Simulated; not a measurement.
**Molecular dynamics of Sb2H8PtO4F12**

Input:

```yaml
accuracy: low
crystal:
  lattice:
    - [5.063966, 0.0, 0.0]
    - [1.932796, 7.646883, 0.0]
    - [0.93534, 2.893022, 8.069754]
  atoms:
    - { symbol: Sb, position: [0.35415159, 0.32894757, 0.35173004] }
    - { symbol: Sb, position: [0.68003834, 0.67998749, 0.64397642] }
    - { symbol: H, position: [0.51024325, 0.95039483, 0.07004647] }
    - { symbol: H, position: [0.6881158, 0.7708904, 0.02544443] }
    - { symbol: H, position: [0.09837865, 0.77514849, 0.29599848] }
    - { symbol: H, position: [1.02371077, -0.01699659, 0.31172695] }
    - { symbol: H, position: [-0.27260282, 1.01972789, 0.73230982] }
    - { symbol: H, position: [0.79660537, 0.19875032, 0.72246206] }
    - { symbol: H, position: [0.28897147, 0.23787561, 0.82199884] }
    - { symbol: H, position: [0.25174482, 0.25455034, 0.97930035] }
    - { symbol: Pt, position: [-0.02675829, -0.00903983, 0.00482456] }
    - { symbol: O, position: [0.68476587, 0.84919134, 0.09852492] }
    - { symbol: O, position: [0.08862321, 0.9119957, 0.23815554] }
    - { symbol: O, position: [0.87285128, 0.05984649, 0.76647126] }
    - { symbol: O, position: [0.26910882, 0.15363056, 0.93109339] }
    - { symbol: F, position: [0.24496103, 0.36495493, 0.12206625] }
    - { symbol: F, position: [0.61794711, 0.46328225, 0.25895989] }
    - { symbol: F, position: [0.5758167, 0.09727971, 0.33943886] }
    - { symbol: F, position: [0.09734237, 0.57247159, 0.33202285] }
    - { symbol: F, position: [0.51227769, 0.73043879, 0.42884118] }
    - { symbol: F, position: [0.07402374, 0.19684056, 0.4520837] }
    - { symbol: F, position: [0.97456472, 0.79799273, 0.51222099] }
    - { symbol: F, position: [0.45110236, 0.28312744, 0.56282457] }
    - { symbol: F, position: [0.89444167, 0.41228971, 0.65625489] }
    - { symbol: F, position: [0.5038234, 0.91818657, 0.66031173] }
    - { symbol: F, position: [0.37407341, 0.56016741, 0.78062014] }
    - { symbol: F, position: [0.83917751, 0.64976578, 0.84565287] }
basis:
  ecutwfc: 420.0
kpoints:
  mp_grid: { grid: [2, 1, 1] }
hamiltonian:
  xc: pbe
scf:
  occupations: { method: fermi_dirac, width: 0.05 }
  lower_state_search: "off"
md:
  timestep: 0.5
  n_steps: 240
  ensemble: nvt_nose_hoover
  temperature: 1120.0
  initial_velocities: maxwell_boltzmann
  seed: 802696
  nose_hoover: { tau: 200.0, chain_length: 5 }
```

Command:

```bash
$ dft run input.yaml --threads 1 --pin off --max-ram 3072MiB --backend cpu --events-out ev --progress --plain --runs-dir out
```

It goes on from the last frame of an earlier run, with new velocities.

Output, in part (step lines):

```
md step     0: t =     0.00 fs  T =  1120.0 K  F+E_penalty+E_count = -37587.48943400 eV  E_kin = 3.764051 eV  conserved = -37583.72538283 eV  (10 SCF iters)
md step     1: t =     0.50 fs  T =  1084.8 K  F+E_penalty+E_count = -37587.36697777 eV  E_kin = 3.645658 eV  conserved = -37583.72131974 eV  (9 SCF iters)
md step     2: t =     1.00 fs  T =  1040.2 K  F+E_penalty+E_count = -37587.21375305 eV  E_kin = 3.495949 eV  conserved = -37583.71780623 eV  (9 SCF iters)
md step     3: t =     1.50 fs  T =  1001.9 K  F+E_penalty+E_count = -37587.08255081 eV  E_kin = 3.367054 eV  conserved = -37583.71550278 eV  (9 SCF iters)
md step     4: t =     2.00 fs  T =   980.1 K  F+E_penalty+E_count = -37587.00872498 eV  E_kin = 3.293994 eV  conserved = -37583.71474576 eV  (8 SCF iters)
md step     5: t =     2.50 fs  T =   978.7 K  F+E_penalty+E_count = -37587.00448332 eV  E_kin = 3.289163 eV  conserved = -37583.71534930 eV  (6 SCF iters)
md step     6: t =     3.00 fs  T =   995.2 K  F+E_penalty+E_count = -37587.06134800 eV  E_kin = 3.344754 eV  conserved = -37583.71664184 eV  (4 SCF iters)
md step     7: t =     3.50 fs  T =  1024.1 K  F+E_penalty+E_count = -37587.15967396 eV  E_kin = 3.441704 eV  conserved = -37583.71804197 eV  (4 SCF iters)
[... lines left out ...]
md step   240: t =   120.00 fs  T =   905.0 K  F+E_penalty+E_count = -37586.57709038 eV  E_kin = 3.041455 eV  conserved = -37583.72234809 eV  (9 SCF iters)
```

The steps, from the saved trajectory:

| time (fs) | T (K) | potential energy less start (eV) | conserved less start (meV/atom) |
| --- | --- | --- | --- |
| 0.0 | 1120 | 0.000 | 0.00 |
| 4.0 | 1059 | 0.212 | 0.22 |
| 8.0 | 952 | 0.581 | 0.55 |
| 12.0 | 932 | 0.644 | 0.38 |
| 16.0 | 1006 | 0.384 | 0.01 |
| 20.0 | 894 | 0.759 | -0.12 |
| 24.0 | 786 | 1.133 | 0.22 |
| 28.0 | 780 | 1.162 | 0.43 |
| 32.0 | 876 | 0.840 | 0.35 |
| 36.0 | 1080 | 0.153 | 0.15 |
| 40.0 | 1021 | 0.348 | -0.11 |
| 44.0 | 883 | 0.824 | 0.21 |
| 48.0 | 828 | 1.010 | 0.10 |
| 52.0 | 836 | 0.989 | 0.16 |
| 56.0 | 885 | 0.833 | 0.23 |
| 60.0 | 938 | 0.654 | 0.03 |
| 64.0 | 1031 | 0.356 | 0.25 |
| 68.0 | 1108 | 0.106 | 0.24 |
| 72.0 | 1074 | 0.228 | 0.20 |
| 76.0 | 1042 | 0.337 | -0.02 |
| 80.0 | 836 | 1.039 | 0.07 |
| 84.0 | 769 | 1.279 | 0.32 |
| 88.0 | 883 | 0.904 | 0.33 |
| 92.0 | 960 | 0.653 | 0.22 |
| 96.0 | 1083 | 0.243 | -0.11 |
| 100.0 | 993 | 0.560 | 0.02 |
| 104.0 | 835 | 1.106 | 0.32 |
| 108.0 | 785 | 1.291 | 0.46 |
| 112.0 | 756 | 1.394 | 0.29 |
| 116.0 | 762 | 1.381 | 0.17 |
| 120.0 | 905 | 0.912 | 0.11 |

All steps were run. The conserved energy stayed within 0.55 meV per atom of its start (net change 0.11 meV per atom), so the integration is sound. The mean temperature of the second half is 18 % below the set value. A run of 0.12 ps of so small a system gives no equilibrium averages. Limits of this set-up: coarse k mesh, low accuracy level.

Mean squared displacements from the first frame to the last, about the centre of mass: Sb 0.18 Å², H 0.76 Å², Pt 0.07 Å², O 0.18 Å², F 0.46 Å².

Last frame:

```xyz
27
Lattice="5.0640 0.0000 0.0000 1.9328 7.6469 0.0000 0.9353 2.8930 8.0698" Properties=species:S:1:pos:R:3
Sb 2.792 3.431 2.453
Sb 5.475 6.999 5.614
H 4.547 6.790 1.258
H 5.861 6.047 1.665
H 2.449 7.025 2.351
H 5.512 1.140 2.184
H 2.352 9.948 5.612
H 4.471 3.506 5.899
H 2.420 4.496 6.399
H 2.545 4.765 8.015
Pt -0.335 0.117 0.070
O 5.454 6.452 0.961
O 2.679 7.905 1.798
O 4.913 2.734 6.318
O 2.191 4.172 7.347
F 1.324 3.164 1.205
F 3.986 3.926 1.229
F 3.522 1.616 2.156
F 2.099 5.419 2.316
F 4.574 6.670 3.885
F 1.508 2.536 3.640
F 6.880 7.930 4.496
F 3.686 4.009 4.016
F 6.792 5.290 5.159
F 4.509 8.702 5.527
F 4.266 5.734 6.637
F 6.351 7.512 7.155
```

Run time: 12 min on 1 thread of Arm Neoverse V2, on a shared host, peak memory 0.65 GiB.
